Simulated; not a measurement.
# SBr (doublet): PBE, BLYP, r2SCAN, B97M-V, PBE0, B3LYP, wB97M-V, B2PLYP over vertical spin and charge gaps, def2-QZVPP, part 2 of 3

Gaussian basis; def2-QZVPP, all electrons in the functionals, frozen cores in the correlation of double hybrids and RPA. Earlier steps stand in the parts before.

## Step 14: B97M-V, charge 0, doublet

Contents of in.yaml:

```yaml
crystal:
  periodic: [false, false, false]
  atoms:
    - {symbol: S, position_ang: [0.000000, 0.000000, 0.000000]}
    - {symbol: Br, position_ang: [0.000000, 0.000000, 2.122100]}
basis:
  gaussian: {orbitals: "def2-QZVPP.json"}
magnetization: {spin_polarized: true, initial_magnetization: 1}
hamiltonian: {xc: {name: B97M-V}}
```

Command:

```console
$ dft run in.yaml --threads 1 --pin off --events-out ev --progress --plain --max-ram 2393MiB
```

What it wrote, shortened:

```text
Functional definition: B97M-V
  name "B97M-V"
  cite "Mardirossian & Head-Gordon, J. Chem. Phys. 142, 074111 (2015) doi:10.1063/1.4907719"
  cite "Becke, J. Chem. Phys. 107, 8554 (1997) doi:10.1063/1.475007"
  cite "Vydrov & Van Voorhis, J. Chem. Phys. 133, 244103 (2010) doi:10.1063/1.3521275"
  # Of w^i u^j: cxij and so on, Table III.
[...]
  gx(w, u) = cx00 + cx01*u + cx02*u^2 + (cx10 + cx11*u)*w
[...]
  gos(w, u) = cos00 + cos01*u + cos03*u^3 + cos10*w + cos32*w^3*u^2
[...]
      + integral(e_c_pw_mod_opposite_spin*gos(b97_w_opposite, b97_u_opposite)) + vv10(b, c)
797 factors; their error is unknown
[...]
mean field -80867.24482204 eV, -2971.8164334226 hartree, gradient 7.2e-6 eV, S^2 0.754807; 1 other end points of the search recorded, 0 dependent functions left out
reference -80867.24486277 eV, -2971.8164349197 hartree; 26, 25 occupied and 133, 134 virtual orbitals, 797 factors
Total energy: -80867.24486277 eV, -2971.8164349197 hartree
```

It took 24 s on 1 thread of Arm Neoverse V1, shared host; peak memory 0.33 GiB.

From the report: ⟨S²⟩ of the determinant 0.755 (pure doublet: 0.75).

## Step 15: B97M-V, charge 0, quartet

in.yaml, as its differences from that of step 14:

```diff
@@ -7,3 +7,3 @@
   gaussian: {orbitals: "def2-QZVPP.json"}
-magnetization: {spin_polarized: true, initial_magnetization: 1}
+magnetization: {spin_polarized: true, initial_magnetization: 3}
 hamiltonian: {xc: {name: B97M-V}}
```

The command is unchanged.

What it wrote, shortened:

```text
Functional definition: B97M-V
  name "B97M-V"
  cite "Mardirossian & Head-Gordon, J. Chem. Phys. 142, 074111 (2015) doi:10.1063/1.4907719"
  cite "Becke, J. Chem. Phys. 107, 8554 (1997) doi:10.1063/1.475007"
  cite "Vydrov & Van Voorhis, J. Chem. Phys. 133, 244103 (2010) doi:10.1063/1.3521275"
  # Of w^i u^j: cxij and so on, Table III.
[...]
  gx(w, u) = cx00 + cx01*u + cx02*u^2 + (cx10 + cx11*u)*w
[...]
  gos(w, u) = cos00 + cos01*u + cos03*u^3 + cos10*w + cos32*w^3*u^2
[...]
      + integral(e_c_pw_mod_opposite_spin*gos(b97_w_opposite, b97_u_opposite)) + vv10(b, c)
797 factors; their error is unknown
[...]
mean field -80864.76235409 eV, -2971.7252044082 hartree, gradient 7.6e-5 eV, S^2 3.756281; 0 other end points of the search recorded, 0 dependent functions left out
reference -80864.76239521 eV, -2971.7252059194 hartree; 27, 24 occupied and 132, 135 virtual orbitals, 797 factors
Total energy: -80864.76239521 eV, -2971.7252059194 hartree
```

Wall time 16 s (1 thread of Arm Neoverse V1, shared host); peak memory 0.26 GiB.

From the report: ⟨S²⟩ of the determinant 3.756 (pure quartet: 3.75).

From charge 0, doublet: +57.2 kcal/mol.

## Step 16: B97M-V, charge 1, singlet

in.yaml, as its differences from that of step 15:

```diff
@@ -7,3 +7,4 @@
   gaussian: {orbitals: "def2-QZVPP.json"}
-magnetization: {spin_polarized: true, initial_magnetization: 3}
+total_charge: 1
+magnetization: {spin_polarized: true, initial_magnetization: 0}
 hamiltonian: {xc: {name: B97M-V}}
```

The command is unchanged.

What it wrote, shortened:

```text
Functional definition: B97M-V
  name "B97M-V"
  cite "Mardirossian & Head-Gordon, J. Chem. Phys. 142, 074111 (2015) doi:10.1063/1.4907719"
  cite "Becke, J. Chem. Phys. 107, 8554 (1997) doi:10.1063/1.475007"
  cite "Vydrov & Van Voorhis, J. Chem. Phys. 133, 244103 (2010) doi:10.1063/1.3521275"
  # Of w^i u^j: cxij and so on, Table III.
[...]
  gx(w, u) = cx00 + cx01*u + cx02*u^2 + (cx10 + cx11*u)*w
[...]
  gos(w, u) = cos00 + cos01*u + cos03*u^3 + cos10*w + cos32*w^3*u^2
[...]
      + integral(e_c_pw_mod_opposite_spin*gos(b97_w_opposite, b97_u_opposite)) + vv10(b, c)
797 factors; their error is unknown
[...]
mean field -80857.53931668 eV, -2971.4597626794 hartree, gradient 1.5e-5 eV, S^2 1.008754; 7 other end points of the search recorded, 0 dependent functions left out
reference -80857.53936351 eV, -2971.4597644004 hartree; 25, 25 occupied and 134, 134 virtual orbitals, 797 factors
Total energy: -80857.53936351 eV, -2971.4597644004 hartree
```

Wall time 2.2 min (1 thread of Arm Neoverse V1, shared host); peak memory 0.43 GiB.

From the report: ⟨S²⟩ of the determinant 1.009 (pure singlet: 0.00). The determinant is far from a pure spin state, so its energy mixes those of several spin states (harmless only where they are near-degenerate, as at dissociation).

From charge 0, doublet: +223.8 kcal/mol.

## Step 17: B97M-V, charge 1, triplet

in.yaml, as its differences from that of step 16:

```diff
@@ -8,3 +8,3 @@
 total_charge: 1
-magnetization: {spin_polarized: true, initial_magnetization: 0}
+magnetization: {spin_polarized: true, initial_magnetization: 2}
 hamiltonian: {xc: {name: B97M-V}}
```

The command is unchanged.

What it wrote, shortened:

```text
Functional definition: B97M-V
  name "B97M-V"
  cite "Mardirossian & Head-Gordon, J. Chem. Phys. 142, 074111 (2015) doi:10.1063/1.4907719"
  cite "Becke, J. Chem. Phys. 107, 8554 (1997) doi:10.1063/1.475007"
  cite "Vydrov & Van Voorhis, J. Chem. Phys. 133, 244103 (2010) doi:10.1063/1.3521275"
  # Of w^i u^j: cxij and so on, Table III.
[...]
  gx(w, u) = cx00 + cx01*u + cx02*u^2 + (cx10 + cx11*u)*w
[...]
  gos(w, u) = cos00 + cos01*u + cos03*u^3 + cos10*w + cos32*w^3*u^2
[...]
      + integral(e_c_pw_mod_opposite_spin*gos(b97_w_opposite, b97_u_opposite)) + vv10(b, c)
797 factors; their error is unknown
[...]
mean field -80857.84252926 eV, -2971.4709055360 hartree, gradient 4.1e-5 eV, S^2 2.007660; 0 other end points of the search recorded, 0 dependent functions left out
reference -80857.84257654 eV, -2971.4709072736 hartree; 26, 24 occupied and 133, 135 virtual orbitals, 797 factors
Total energy: -80857.84257654 eV, -2971.4709072736 hartree
```

Wall time 16 s (1 thread of Arm Neoverse V1, shared host); peak memory 0.26 GiB.

From the report: ⟨S²⟩ of the determinant 2.008 (pure triplet: 2.00).

From charge 0, doublet: +216.8 kcal/mol.

## Step 18: PBE0, charge 0, doublet

Contents of in.yaml:

```yaml
crystal:
  periodic: [false, false, false]
  atoms:
    - {symbol: S, position_ang: [0.000000, 0.000000, 0.000000]}
    - {symbol: Br, position_ang: [0.000000, 0.000000, 2.122100]}
basis:
  gaussian: {orbitals: "def2-QZVPP.json"}
magnetization: {spin_polarized: true, initial_magnetization: 1}
hamiltonian: {xc: {name: PBE0}}
output: {orbitals: {seedname: orbitals}}
```

Same command.

What it wrote, shortened:

```text
Functional definition: PBE0
  name "PBE0"
  cite "Adamo & Barone, J. Chem. Phys. 110, 6158 (1999) doi:10.1063/1.478522"
  cite "Perdew, Burke & Ernzerhof, Phys. Rev. Lett. 77, 3865 (1996) doi:10.1103/PhysRevLett.77.3865"
  parent pbe
[...]
923 factors; their error is unknown
[...]
mean field -80870.92555052 eV, -2971.9516976993 hartree, gradient 2.6e-5 eV, S^2 0.755465; 0 other end points of the search recorded, 0 dependent functions left out
reference -80870.92557099 eV, -2971.9516984516 hartree; 26, 25 occupied and 133, 134 virtual orbitals, 923 factors
Total energy: -80870.92557099 eV, -2971.9516984516 hartree
```

Wall time 7.5 s (1 thread of Arm Neoverse V1, shared host); peak memory 0.36 GiB.

From the report: ⟨S²⟩ of the determinant 0.755 (pure doublet: 0.75).

## Step 19: PBE0, charge 0, quartet

in.yaml, as its differences from that of step 18:

```diff
@@ -7,3 +7,3 @@
   gaussian: {orbitals: "def2-QZVPP.json"}
-magnetization: {spin_polarized: true, initial_magnetization: 1}
+magnetization: {spin_polarized: true, initial_magnetization: 3}
 hamiltonian: {xc: {name: PBE0}}
```

Same command.

What it wrote, shortened:

```text
Functional definition: PBE0
  name "PBE0"
  cite "Adamo & Barone, J. Chem. Phys. 110, 6158 (1999) doi:10.1063/1.478522"
  cite "Perdew, Burke & Ernzerhof, Phys. Rev. Lett. 77, 3865 (1996) doi:10.1103/PhysRevLett.77.3865"
  parent pbe
[...]
923 factors; their error is unknown
[...]
mean field -80868.53004434 eV, -2971.8636644711 hartree, gradient 2.8e-5 eV, S^2 3.757140; 0 other end points of the search recorded, 0 dependent functions left out
reference -80868.53006610 eV, -2971.8636652707 hartree; 27, 24 occupied and 132, 135 virtual orbitals, 923 factors
Total energy: -80868.53006610 eV, -2971.8636652707 hartree
```

It took 7.5 s on 1 thread of Arm Neoverse V1, shared host; peak memory 0.37 GiB.

From the report: ⟨S²⟩ of the determinant 3.757 (pure quartet: 3.75).

From charge 0, doublet: +55.2 kcal/mol.

## Step 20: PBE0, charge 1, singlet

in.yaml, as its differences from that of step 19:

```diff
@@ -7,3 +7,4 @@
   gaussian: {orbitals: "def2-QZVPP.json"}
-magnetization: {spin_polarized: true, initial_magnetization: 3}
+total_charge: 1
+magnetization: {spin_polarized: true, initial_magnetization: 0}
 hamiltonian: {xc: {name: PBE0}}
```

The command is unchanged.

What it wrote, shortened:

```text
Functional definition: PBE0
  name "PBE0"
  cite "Adamo & Barone, J. Chem. Phys. 110, 6158 (1999) doi:10.1063/1.478522"
  cite "Perdew, Burke & Ernzerhof, Phys. Rev. Lett. 77, 3865 (1996) doi:10.1103/PhysRevLett.77.3865"
  parent pbe
[...]
923 factors; their error is unknown
[...]
mean field -80861.26448003 eV, -2971.5966599076 hartree, gradient 6.9e-6 eV, S^2 1.011688; 5 other end points of the search recorded, 0 dependent functions left out
reference -80861.26450413 eV, -2971.5966607931 hartree; 25, 25 occupied and 134, 134 virtual orbitals, 923 factors
Total energy: -80861.26450413 eV, -2971.5966607931 hartree
```

Wall time 48 s (1 thread of Arm Neoverse V1, shared host); peak memory 0.48 GiB.

From the report: ⟨S²⟩ of the determinant 1.012 (pure singlet: 0.00). The determinant is far from a pure spin state, so its energy mixes those of several spin states (harmless only where they are near-degenerate, as at dissociation).

From charge 0, doublet: +222.8 kcal/mol.

## Step 21: PBE0, charge 1, triplet

in.yaml, as its differences from that of step 20:

```diff
@@ -8,3 +8,3 @@
 total_charge: 1
-magnetization: {spin_polarized: true, initial_magnetization: 0}
+magnetization: {spin_polarized: true, initial_magnetization: 2}
 hamiltonian: {xc: {name: PBE0}}
```

The command is unchanged.

What it wrote, shortened:

```text
Functional definition: PBE0
  name "PBE0"
  cite "Adamo & Barone, J. Chem. Phys. 110, 6158 (1999) doi:10.1063/1.478522"
  cite "Perdew, Burke & Ernzerhof, Phys. Rev. Lett. 77, 3865 (1996) doi:10.1103/PhysRevLett.77.3865"
  parent pbe
[...]
923 factors; their error is unknown
[...]
mean field -80861.54787133 eV, -2971.6070743457 hartree, gradient 2.1e-5 eV, S^2 2.009039; 0 other end points of the search recorded, 0 dependent functions left out
reference -80861.54789581 eV, -2971.6070752451 hartree; 26, 24 occupied and 133, 135 virtual orbitals, 923 factors
Total energy: -80861.54789581 eV, -2971.6070752451 hartree
```

It took 7.5 s on 1 thread of Arm Neoverse V1, shared host; peak memory 0.35 GiB.

From the report: ⟨S²⟩ of the determinant 2.009 (pure triplet: 2.00).

From charge 0, doublet: +216.3 kcal/mol.

## Step 22: B3LYP, charge 0, doublet

Contents of in.yaml:

```yaml
crystal:
  periodic: [false, false, false]
  atoms:
    - {symbol: S, position_ang: [0.000000, 0.000000, 0.000000]}
    - {symbol: Br, position_ang: [0.000000, 0.000000, 2.122100]}
basis:
  gaussian: {orbitals: "def2-QZVPP.json"}
magnetization: {spin_polarized: true, initial_magnetization: 1}
hamiltonian: {xc: {name: B3LYP}}
```

Same command.

What it wrote, shortened:

```text
Functional definition: B3LYP
  name "B3LYP"
  cite "Stephens, Devlin, Chabalowski & Frisch, J. Phys. Chem. 98, 11623 (1994) doi:10.1021/j100096a001"
  cite "Becke, Phys. Rev. A 38, 3098 (1988) doi:10.1103/PhysRevA.38.3098"
  cite "Lee, Yang & Parr, Phys. Rev. B 37, 785 (1988) doi:10.1103/PhysRevB.37.785"
  cite "Vosko, Wilk & Nusair, Can. J. Phys. 58, 1200 (1980) doi:10.1139/p80-159"
[...]
893 factors; their error is unknown
[...]
mean field -80884.12172874 eV, -2972.4366483042 hartree, gradient 2.3e-5 eV, S^2 0.754198; 0 other end points of the search recorded, 0 dependent functions left out
reference -80884.12190569 eV, -2972.4366548071 hartree; 26, 25 occupied and 133, 134 virtual orbitals, 893 factors
Total energy: -80884.12190569 eV, -2972.4366548071 hartree
```

It took 7 s on 1 thread of Arm Neoverse V1, shared host; peak memory 0.35 GiB.

From the report: ⟨S²⟩ of the determinant 0.754 (pure doublet: 0.75).

## Step 23: B3LYP, charge 0, quartet

in.yaml, as its differences from that of step 22:

```diff
@@ -7,3 +7,3 @@
   gaussian: {orbitals: "def2-QZVPP.json"}
-magnetization: {spin_polarized: true, initial_magnetization: 1}
+magnetization: {spin_polarized: true, initial_magnetization: 3}
 hamiltonian: {xc: {name: B3LYP}}
```

The command is unchanged.

What it wrote, shortened:

```text
Functional definition: B3LYP
  name "B3LYP"
  cite "Stephens, Devlin, Chabalowski & Frisch, J. Phys. Chem. 98, 11623 (1994) doi:10.1021/j100096a001"
  cite "Becke, Phys. Rev. A 38, 3098 (1988) doi:10.1103/PhysRevA.38.3098"
  cite "Lee, Yang & Parr, Phys. Rev. B 37, 785 (1988) doi:10.1103/PhysRevB.37.785"
  cite "Vosko, Wilk & Nusair, Can. J. Phys. 58, 1200 (1980) doi:10.1139/p80-159"
[...]
893 factors; their error is unknown
[...]
mean field -80881.69319395 eV, -2972.3474012971 hartree, gradient 2.5e-5 eV, S^2 3.755972; 0 other end points of the search recorded, 0 dependent functions left out
reference -80881.69337157 eV, -2972.3474078245 hartree; 27, 24 occupied and 132, 135 virtual orbitals, 893 factors
Total energy: -80881.69337157 eV, -2972.3474078245 hartree
```

It took 8 s on 1 thread of Arm Neoverse V1, shared host; peak memory 0.36 GiB.

From the report: ⟨S²⟩ of the determinant 3.756 (pure quartet: 3.75).

From charge 0, doublet: +56.0 kcal/mol.

## Step 24: B3LYP, charge 1, singlet

in.yaml, as its differences from that of step 23:

```diff
@@ -7,3 +7,4 @@
   gaussian: {orbitals: "def2-QZVPP.json"}
-magnetization: {spin_polarized: true, initial_magnetization: 3}
+total_charge: 1
+magnetization: {spin_polarized: true, initial_magnetization: 0}
 hamiltonian: {xc: {name: B3LYP}}
```

Launched as before.

What it wrote, shortened:

```text
Functional definition: B3LYP
  name "B3LYP"
  cite "Stephens, Devlin, Chabalowski & Frisch, J. Phys. Chem. 98, 11623 (1994) doi:10.1021/j100096a001"
  cite "Becke, Phys. Rev. A 38, 3098 (1988) doi:10.1103/PhysRevA.38.3098"
  cite "Lee, Yang & Parr, Phys. Rev. B 37, 785 (1988) doi:10.1103/PhysRevB.37.785"
  cite "Vosko, Wilk & Nusair, Can. J. Phys. 58, 1200 (1980) doi:10.1139/p80-159"
[...]
893 factors; their error is unknown
[...]
mean field -80874.48326414 eV, -2972.0824412636 hartree, gradient 1.6e-5 eV, S^2 1.008875; 5 other end points of the search recorded, 0 dependent functions left out
reference -80874.48345355 eV, -2972.0824482241 hartree; 25, 25 occupied and 134, 134 virtual orbitals, 893 factors
Total energy: -80874.48345355 eV, -2972.0824482241 hartree
```

Run time: 35 s. Hardware: 1 thread of Arm Neoverse V1, shared host; peak memory 0.39 GiB.

From the report: ⟨S²⟩ of the determinant 1.009 (pure singlet: 0.00). The determinant is far from a pure spin state, so its energy mixes those of several spin states (harmless only where they are near-degenerate, as at dissociation).

From charge 0, doublet: +222.3 kcal/mol.

## Step 25: B3LYP, charge 1, triplet

in.yaml, as its differences from that of step 24:

```diff
@@ -8,3 +8,3 @@
 total_charge: 1
-magnetization: {spin_polarized: true, initial_magnetization: 0}
+magnetization: {spin_polarized: true, initial_magnetization: 2}
 hamiltonian: {xc: {name: B3LYP}}
```

The command is unchanged.

What it wrote, shortened:

```text
Functional definition: B3LYP
  name "B3LYP"
  cite "Stephens, Devlin, Chabalowski & Frisch, J. Phys. Chem. 98, 11623 (1994) doi:10.1021/j100096a001"
  cite "Becke, Phys. Rev. A 38, 3098 (1988) doi:10.1103/PhysRevA.38.3098"
  cite "Lee, Yang & Parr, Phys. Rev. B 37, 785 (1988) doi:10.1103/PhysRevB.37.785"
  cite "Vosko, Wilk & Nusair, Can. J. Phys. 58, 1200 (1980) doi:10.1139/p80-159"
[...]
893 factors; their error is unknown
[...]
mean field -80874.73839885 eV, -2972.0918172912 hartree, gradient 3.6e-5 eV, S^2 2.007025; 0 other end points of the search recorded, 0 dependent functions left out
reference -80874.73858871 eV, -2972.0918242684 hartree; 26, 24 occupied and 133, 135 virtual orbitals, 893 factors
Total energy: -80874.73858871 eV, -2972.0918242684 hartree
```

Run time: 8 s. Hardware: 1 thread of Arm Neoverse V1, shared host; peak memory 0.35 GiB.

From the report: ⟨S²⟩ of the determinant 2.007 (pure triplet: 2.00).

From charge 0, doublet: +216.4 kcal/mol.

(Part 2 of 3 ends here.)
